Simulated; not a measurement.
NbTe, 2 atoms in the cell. The structure is hexagonal, space group P-6m2 (No. 187). The conventional cell has a = 3.703 Å, b = 3.703 Å, c = 3.694 Å, α = 90.00°, β = 90.00°, γ = 120.00°. Te (site symmetry -6m2) has 6 Nb at 2.83 Å as nearest neighbours. Around Nb (site symmetry -6m2) lie 6 Te at 2.83 Å. The cell comes from a database or a generator and needn't be the stable form of this composition.

| Property | Result |
| --- | --- |
| Program | unnamed code |
| Task | band structure |
| Functional | r2SCAN |
| Potentials or basis | all-electron LAPW, scalar-relativistic |
| Cutoff | 233 eV (chosen from the basis error) |
| Basis error allowed | 0.001 eV/atom |
| k mesh | 8 × 8 × 7 |
| Occupations | fermi-dirac, width 0.05 eV |
| Spin | no spin polarisation |

Potentials or basis: all-electron LAPW, scalar-relativistic.

Command:

```console
$ dft run input.yaml --threads 1 --pin off --max-ram 3072MiB --backend cpu --events-out ev --progress --plain --runs-dir out
```

Hardware: 1 thread of Arm Neoverse V1, with other jobs on the host.

Problem. Estimate the wall time of this run.

Solution. Run time: 35 s on 1 thread of Arm Neoverse V1, on a shared host, peak memory 0.4 GiB. Counts: scf iterations 10, plane waves 351, k points 40, bands 32.
